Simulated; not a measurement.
**LaTe: response to strain**

LaTe is deformed so: zz strain of -1 %. What stress and forces result, by LAPW, PAW and all-electron datasets made for the crystal?

Program: an electronic-structure code. Level of theory: DFT LDA, scalar-relativistic. These are calculated values, not measurements.

## Step 1: Starting point

It takes space group Fm-3m (No. 225, cubic). The conventional cell has a = 6.422 Å, b = 6.422 Å, c = 6.422 Å, α = 90.00°, β = 90.00°, γ = 90.00°. Around La (site symmetry m-3m) lie 6 Te at 3.21 Å. Te (site symmetry m-3m) has 6 La at 3.21 Å as nearest neighbours.

As a file:

```
La Te
1.0
     0.00000    3.21100    3.21100
     3.21100    0.00000    3.21100
     3.21100    3.21100    0.00000
La Te
1 1
Direct
  0.00000 0.00000 0.00000
  0.50000 0.50000 0.50000
```

Atoms are numbered in the order of the input: La1, Te2.

## Step 2: After the deformation

Space group Fm-3m before, I4/mmm after.

## Step 3: All-electron LAPW

The input, input.yaml:

```yaml
crystal:
  lattice:
    - [0.0, 3.211, 3.17889]
    - [3.211, 0.0, 3.17889]
    - [3.211, 3.211, 0.0]
  atoms:
    - { symbol: La, position: [0.0, 0.0, 0.0] }
    - { symbol: Te, position: [0.5, 0.5, 0.5] }
kpoints:
  mp_grid: { grid: [10, 10, 10] }
  band_path:
    path:
      - [0.0, 0.0, 0.0]
      - [0.0, 0.5, 0.5]
      - [0.25, 0.75, 0.5]
      - [0.0, 0.5, 0.0]
      - [0.0, 0.0, 0.0]
      - [0.5, 0.5, 0.0]
      - [0.3775380063, 0.6224619937, 0.0]
      - [-0.3775380063, 0.3775380063, 0.0]
      - [0.0, 0.0, 0.0]
    npoints: 5
scf:
  occupations: { method: fermi_dirac, width: 0.08 }
hamiltonian:
  xc: lda
  pseudopotentials: { kind: all_electron, lapw: { basis_error: 0.001 } }
output:
  forces: true
  stress: true
  eigenvalues: true
```

Run with:

```bash
dft run input.yaml --threads 1 --pin off --max-ram 3072MiB --backend cpu --events-out ev --progress --plain --runs-dir out
```

The program printed:

```text
LAPW: plane waves up to 6.628 Å⁻¹, error target 1.0e-3 eV per atom; small_component_spin mean_spin; Te in spheres of 1.615 Å, 24 of its electrons in bands, Dirac shells []; La in spheres of 1.564 Å, 29 of its electrons in bands, Dirac shells []
Engine: dft
Pseudopotentials: kind: all_electron
Pseudopotential: La, LAPW, valence charge 29, Koelling and Harmon's equation, gaussian nucleus
Pseudopotential: Te, LAPW, valence charge 24, Koelling and Harmon's equation, gaussian nucleus
Functional definition: SPW92
  exchange = slater_x
  correlation = pw_c
Crystal: 2 atoms, lattice volume = 65.552 Å³
Basis set: ecut = 167.37920104667933 eV, 331 PW (Γ), exchange–correlation at level 2
Bands: 32, of which v1, the nominal top of the filled ones, is band 27 counted from 1 (26 counted from 0)
Symmetry: 16 space group operations
Space group: I4/mmm (ITA 139), of the structure as read, at distance tolerance 4.0e-5 Å
k-points: 102 of 1000
Non-local potential: La, projectors of the file, none
Non-local potential: Te, projectors of the file, none
Initial density: superposition of atomic densities (chi_scale 0.1, normalization cell, long waves kept (reshape's long-wave potential 0.00 eV rms))
Initial wavefunctions: plane waves of lowest kinetic energy (no species holds an atomic orbital)
Functional: x = slater, c = lda
iter 1 solved again at ethr=1.83e-4 eV; its pass at ethr=1.00e-1 eV (dr2=9.69e-2 eV) is discarded
SCF iter   1: F=—  HF=-415669.502609 eV  |F-HF|=—  |Δ(HF+E_count)|=         —  Δρ=9.15e-3  dr2=9.69e-2  ethr=1.83e-4  ⟨swp⟩=3.1  Hψ=21631  notcnv=0
preconditioner: auto → Kerker (q_TF=auto, 2.633 Å⁻¹)  [metal: Δε(μ)=0.020 eV  Ē_g=10.813 eV  σ=0.080 eV  W_gap=0.06  n_scr=14 (ndim 8)  ℏωp=17.8 eV  f_vac=0.000  D(μ)=1.73/eV (n_scr^D=14)]
SCF iter   2: F=—  HF=-415669.475744 eV  |F-HF|=—  |Δ(HF+E_count)|=   2.69e-2  Δρ=8.02e-3  dr2=9.84e-2  ethr=1.83e-4  ⟨swp⟩=3.0  Hψ=10838  notcnv=0
SCF iter   3: F=—  HF=-415669.457463 eV  |F-HF|=—  |Δ(HF+E_count)|=   1.83e-2  Δρ=5.83e-3  dr2=5.11e-2  ethr=1.83e-4  ⟨swp⟩=2.0  Hψ=10734  notcnv=0
iter 4 solved again at ethr=8.67e-6 eV; its pass at ethr=9.65e-5 eV (dr2=4.60e-3 eV) is discarded
SCF iter   4: F=—  HF=-415669.448511 eV  |F-HF|=—  |Δ(HF+E_count)|=   8.95e-3  Δρ=1.75e-3  dr2=4.59e-3  ethr=8.67e-6  ⟨swp⟩=2.0  Hψ=16890  notcnv=0
SCF iter   5: F=—  HF=-415669.448896 eV  |F-HF|=—  |Δ(HF+E_count)|=   3.85e-4  Δρ=7.10e-4  dr2=8.36e-4  ethr=8.66e-6  ⟨swp⟩=2.0  Hψ=10139  notcnv=0
SCF iter   6: F=—  HF=-415669.447927 eV  |F-HF|=—  |Δ(HF+E_count)|=   9.69e-4  Δρ=3.24e-4  dr2=7.47e-5  ethr=1.58e-6  ⟨swp⟩=2.7  Hψ=10220  notcnv=0
SCF iter   7: F=—  HF=-415669.447932 eV  |F-HF|=—  |Δ(HF+E_count)|=   5.34e-6  Δρ=1.42e-4  dr2=1.60e-5  ethr=1.41e-7  ⟨swp⟩=2.9  Hψ=10231  notcnv=0
SCF iter   8: F=—  HF=-415669.447933 eV  |F-HF|=—  |Δ(HF+E_count)|=   4.26e-7  Δρ=2.34e-5  dr2=7.08e-7  ethr=3.01e-8  ⟨swp⟩=3.0  Hψ=10234  notcnv=0
SCF iter   9: F=-415669.447932 eV  HF=-415669.447932 eV  |F-HF|=8.62e-8  |Δ(HF+E_count)|=   9.58e-7  Δρ=6.64e-6  dr2=6.90e-8  ethr=1.34e-9  ⟨swp⟩=3.0  Hψ=10274  notcnv=0
SCF 1 converged in 9 iterations: F = -415669.447932 eV  dr2 = 6.90e-8
NSCF: frozen V_eff on 41 k-points
SCF converged after 9 iterations
Free energy (F): -415669.447932 eV
Harris-Foulkes:  -415669.447932 eV  (|F-HF|=8.62e-8)
Internal energy: -415669.416165 eV  (E = F + TS)
E sigma→0 (E₀):  -415669.432048 eV
Entropy (-TS):   -0.031766 eV (-15.883 meV/atom)
Fermi energy:    14.220668 eV
--- Per-component energies (eV) ---
  E_band       = -3462.993643
  E_kinetic    = 441624.121676
  E_xc         = -10013.622120
  E_electrostatic = -847279.915721  (all electrons and nuclei)
  E_smearing   = -0.031766  (= −TS)
  E_closure    = 0.000000  (closes the sum)
  E_atoms      = -415656.869405  (free atoms, spherical and without spin; not in F)
  Σ components = -415669.447932   (vs F -415669.447932, Δ=0.00e0)
  Basis errors (estimates in eV, not in F): energy 3.7e-4 per atom: plane waves 3.5e-4 (2.0e-4 summed), levels above the bands 1.3e-9, relativity 5.3e-9, radial functions 1.9e-5, core shells 4.0e-11; eigenvalues (radial functions only) 1.6e-6; not estimated: angular momenta, meshes, grids; target (lapw.basis_error) 1.0e-3; muffin-tin radii Te 1.615 Å, La 1.564 Å
--- Forces (eV/Å), atoms counted from 1 ---
  atom   1  La     0.00000000     0.00000000     0.00000000
  atom   2  Te    -0.00000000     0.00000000    -0.00000000
  max |Σ_I F_I| component: 3.16e-30 eV/Å
--- Stress (GPa, compression-positive) ---
       -2.028651       0.000000       0.000000
        0.000000      -2.028651       0.000000
        0.000000       0.000000      -0.598184
  P = ⅓ Tr σ = -1.5518 GPa (-15.518 kbar)
--- Band table (eV; the first three rows and the last of 102) ---
  k-point 0: bands = ["-244.9584", "-178.8349", "-178.8349", "-178.8287", "-145.2293", "-95.4513", "-95.4513", "-95.4483", "-83.2185", "-83.2145", "-83.2145", "-83.2133", "-83.2073", "-23.0778", "-23.0767", "-23.0538", "-23.0519", "-23.0519", "-19.1643", "-2.7847", "-2.7760", "-2.7760", "1.8005", "11.9180", "11.9180", "11.9534", "14.1773", "14.1773", "14.2519", "14.8784", "14.9193", "15.2345"]
  k-point 1: bands = ["-244.9584", "-178.8349", "-178.8349", "-178.8287", "-145.2293", "-95.4513", "-95.4513", "-95.4483", "-83.2185", "-83.2145", "-83.2145", "-83.2133", "-83.2073", "-23.0778", "-23.0767", "-23.0537", "-23.0518", "-23.0518", "-19.1619", "-2.8372", "-2.7821", "-2.7775", "1.9097", "11.4701", "11.6638", "11.6849", "14.2165", "14.3060", "14.3555", "15.1083", "15.1449", "15.3394"]
  k-point 2: bands = ["-244.9584", "-178.8349", "-178.8349", "-178.8287", "-145.2293", "-95.4513", "-95.4513", "-95.4483", "-83.2185", "-83.2145", "-83.2145", "-83.2133", "-83.2073", "-23.0779", "-23.0768", "-23.0536", "-23.0517", "-23.0517", "-19.1557", "-2.9792", "-2.7842", "-2.7815", "2.1942", "10.5829", "11.1651", "11.1777", "14.2832", "14.6248", "14.6572", "15.3975", "15.4160", "15.5029"]
  k-point 101: bands = ["-244.9584", "-178.8349", "-178.8349", "-178.8287", "-145.2293", "-95.4513", "-95.4513", "-95.4483", "-83.2185", "-83.2145", "-83.2145", "-83.2133", "-83.2073", "-23.0806", "-23.0772", "-23.0541", "-23.0507", "-23.0507", "-19.1247", "-3.1012", "-2.9061", "-2.9061", "2.1469", "10.6600", "11.5160", "11.5160", "12.5859", "15.4253", "15.4333", "15.5191", "15.5191", "15.6537"]
```

It took 36 s on 1 thread of Arm Neoverse V1, shared host; peak memory 0.46 GiB.

This run gives: pressure -1.55 GPa; no gap.

## Step 4: PAW on the default files

The input, input.yaml:

```yaml
crystal:
  lattice:
    - [0.0, 3.211, 3.17889]
    - [3.211, 0.0, 3.17889]
    - [3.211, 3.211, 0.0]
  atoms:
    - { symbol: La, position: [0.0, 0.0, 0.0] }
    - { symbol: Te, position: [0.5, 0.5, 0.5] }
kpoints:
  mp_grid: { grid: [10, 10, 10] }
scf:
  occupations: { method: fermi_dirac, width: 0.08 }
hamiltonian:
  xc: lda
  pseudopotentials: { kind: paw }
output:
  forces: true
  stress: true
  eigenvalues: true
  efg: { contact_densities: true }
```

Run with:

```bash
dft run input.yaml --threads 1 --pin off --max-ram 3072MiB --backend cpu --events-out ev --progress --plain --runs-dir out
```

The program printed:

```text
Te, La: output.efg is read without spin–orbit coupling, which moves field gradients at and beside such atoms by some per cent and up to a factor of two; PAW files take it under magnetization.noncollinear and magnetization.spin_orbit
[... 1 set-up line as earlier in the session ...]
Pseudopotentials: kind: paw
Pseudopotential: La, paw, valence charge 11, recommended cutoff 420 eV (normal)
Pseudopotential: Te, paw, valence charge 16, recommended cutoff 420 eV (normal)
[... 3 set-up lines as earlier in the session ...]
Crystal: 2 atoms, lattice volume = 65.552 Å³
Basis set: ecut = 420 eV, 1243 PW (Γ)
Bands: 18, of which v1, the nominal top of the filled ones, is band 14 counted from 1 (13 counted from 0)
[... 2 set-up lines as earlier in the session ...]
k-points: 102 of 1000
Non-local potential: La, projectors of the file, l = 0: 3, l = 1: 2, l = 2: 2, l = 3: 3
Non-local potential: Te, projectors of the file, l = 0: 2, l = 1: 2, l = 2: 2, l = 3: 2
PAW form: soft (Blöchl's): semilocal exchange-correlation on the pseudo side does not see the compensation charge
PAW frozen core: La, regenerated for the run's functional, and the local potential with it (the file was generated under x = pbe(κ = 0.804, μ = 0.2195149727645171), c = pbe(β = 0.06672455060314922))
PAW frozen core: Te, regenerated for the run's functional, and the local potential with it (the file was generated under x = pbe(κ = 0.804, μ = 0.2195149727645171), c = pbe(β = 0.06672455060314922))
PAW one-centre angular grid: La, 590 points (default); XC on 64 Gauss nodes
PAW one-centre angular grid: Te, 590 points (default); XC on 64 Gauss nodes
Initial density: superposition of atomic densities (neutral atoms: chi_scale 0, normalization atom), corrected by the library's trained network
Initial wavefunctions: pseudopotential atomic-orbital guess
[... 1 set-up line as earlier in the session ...]
SCF iter   1: F=—  HF=-12906.585120 eV  |F-HF|=—  |Δ(HF+E_count)|=         —  Δρ=4.05e-3  dr2=4.24e-3  ethr=1.77e-3  ⟨swp⟩=5.8  Hψ=8842  notcnv=0
preconditioner: auto → Kerker (q_TF=auto, 2.353 Å⁻¹)  [metal: Δε(μ)=0.004 eV  Ē_g=10.966 eV  σ=0.080 eV  W_gap=0.01  n_scr=14 (ndim 8)  ℏωp=17.8 eV  f_vac=0.000  D(μ)=1.55/eV (n_scr^D=14)]
SCF iter   2: F=—  HF=-12906.583602 eV  |F-HF|=—  |Δ(HF+E_count)|=   1.52e-3  Δρ=2.13e-3  dr2=1.13e-3  ethr=1.57e-5  ⟨swp⟩=2.5  Hψ=3931  notcnv=0
SCF iter   3: F=—  HF=-12906.583506 eV  |F-HF|=—  |Δ(HF+E_count)|=   9.58e-5  Δρ=3.83e-4  dr2=6.36e-5  ethr=4.17e-6  ⟨swp⟩=2.8  Hψ=3292  notcnv=0
SCF iter   4: F=—  HF=-12906.583511 eV  |F-HF|=—  |Δ(HF+E_count)|=   5.05e-6  Δρ=8.46e-5  dr2=5.56e-6  ethr=2.36e-7  ⟨swp⟩=2.8  Hψ=3327  notcnv=0
SCF iter   5: F=—  HF=-12906.583511 eV  |F-HF|=—  |Δ(HF+E_count)|=   6.16e-7  Δρ=3.03e-5  dr2=7.45e-7  ethr=2.06e-8  ⟨swp⟩=2.0  Hψ=3162  notcnv=0
SCF iter   6: F=-12906.583511 eV  HF=-12906.583511 eV  |F-HF|=4.61e-9  |Δ(HF+E_count)|=   2.84e-8  Δρ=5.68e-6  dr2=3.28e-8  ethr=3.70e-10  ⟨swp⟩=6.9  Hψ=8924  notcnv=0
SCF 1 converged in 6 iterations: F = -12906.583511 eV  dr2 = 3.28e-8
SCF converged after 6 iterations
Free energy (F): -12906.583511 eV
Harris-Foulkes:  -12906.583511 eV  (|F-HF|=4.61e-9)
Internal energy: -12906.551712 eV  (E = F + TS)
E sigma→0 (E₀):  -12906.567612 eV
Entropy (-TS):   -0.031798 eV (-15.899 meV/atom)
Fermi energy:    11.469500 eV
--- Per-component energies (eV) ---
  E_band       = -279.272957
  E_kinetic    = 374.935050
  E_local      = -1623.811188  (includes V_loc(G=0)·N_el)
  E_nonlocal   = -203.275208
  E_hartree    = 939.200717
  E_xc         = -262.879337
  E_vxc        = -253.233558  (∫ρ·V_xc dr)
  E_paw        = -9755.963124  (= ΣΔE_a)
  E_vpaw       = -452.293584  (= ΣTr[D̂ρ^β])
  E_aug_tail   = -0.000217  (compensation charges beyond the density's cutoff)
  E_ewald      = -2375.759781
  E_core_change = 1.001378  (= ΣΔE_core)
  E_smearing   = -0.031798  (= −TS)
  E_closure    = 0.000000  (closes the sum)
  Σ components = -12906.583511   (vs F -12906.583511, Δ=0.00e0)
--- Forces (eV/Å), atoms counted from 1 ---
  atom   1  La     0.00000000     0.00000000    -0.00000000
  atom   2  Te     0.00000000     0.00000000    -0.00000000
  max |Σ_I F_I| component: 1.89e-29 eV/Å
--- Stress (GPa, compression-positive) ---
       -2.059108       0.000000       0.000000
        0.000000      -2.059108       0.000000
        0.000000       0.000000      -0.630999
  P = ⅓ Tr σ = -1.5831 GPa (-15.831 kbar)
--- PAW observables at the nuclei: V_zz in 10²¹ V/m², potentials from the cell's mean, atoms counted from 1 ---
  atom   1  La V_zz =    -1.484964   η = 0.0000   by run symmetry: allowed
            electrostatic potential = -9876.491807 V   contact ρ = 2238418.390865 e/Å³
  atom   2  Te V_zz =    -1.602126   η = 0.0000   by run symmetry: allowed
            electrostatic potential = -8650.615824 V   contact ρ = 1462928.512557 e/Å³
--- Band table (eV; the first three rows and the last of 102) ---
  k-point 0: bands = ["-25.8490", "-25.8476", "-25.8251", "-25.8231", "-25.8231", "-21.9179", "-5.5362", "-5.5277", "-5.5277", "-0.9512", "9.1668", "9.1668", "9.2022", "11.4272", "11.4272", "11.5018", "12.1282", "12.1692"]
  k-point 1: bands = ["-25.8491", "-25.8477", "-25.8251", "-25.8230", "-25.8230", "-21.9156", "-5.5887", "-5.5337", "-5.5292", "-0.8420", "8.7190", "8.9126", "8.9338", "11.4659", "11.5558", "11.6052", "12.3568", "12.3934"]
  k-point 2: bands = ["-25.8491", "-25.8478", "-25.8250", "-25.8229", "-25.8229", "-21.9094", "-5.7307", "-5.5358", "-5.5331", "-0.5576", "7.8319", "8.4140", "8.4266", "11.5321", "11.8741", "11.9064", "12.6430", "12.6616"]
  k-point 101: bands = ["-25.8515", "-25.8485", "-25.8255", "-25.8219", "-25.8219", "-21.8785", "-5.8527", "-5.6578", "-5.6578", "-0.6054", "7.9092", "8.7649", "8.7649", "9.8355", "12.6697", "12.6770", "12.7631", "12.7631"]
```

It took 10 s on 1 thread of Arm Neoverse V1, shared host; peak memory 0.47 GiB.

This run gives: pressure -1.58 GPa; no gap; Vzz La1 -1.48 (η = 0.00), Te2 -1.60 (η = 0.00) (10²¹ V/m²).

(Part 1 of 2 ends here.)
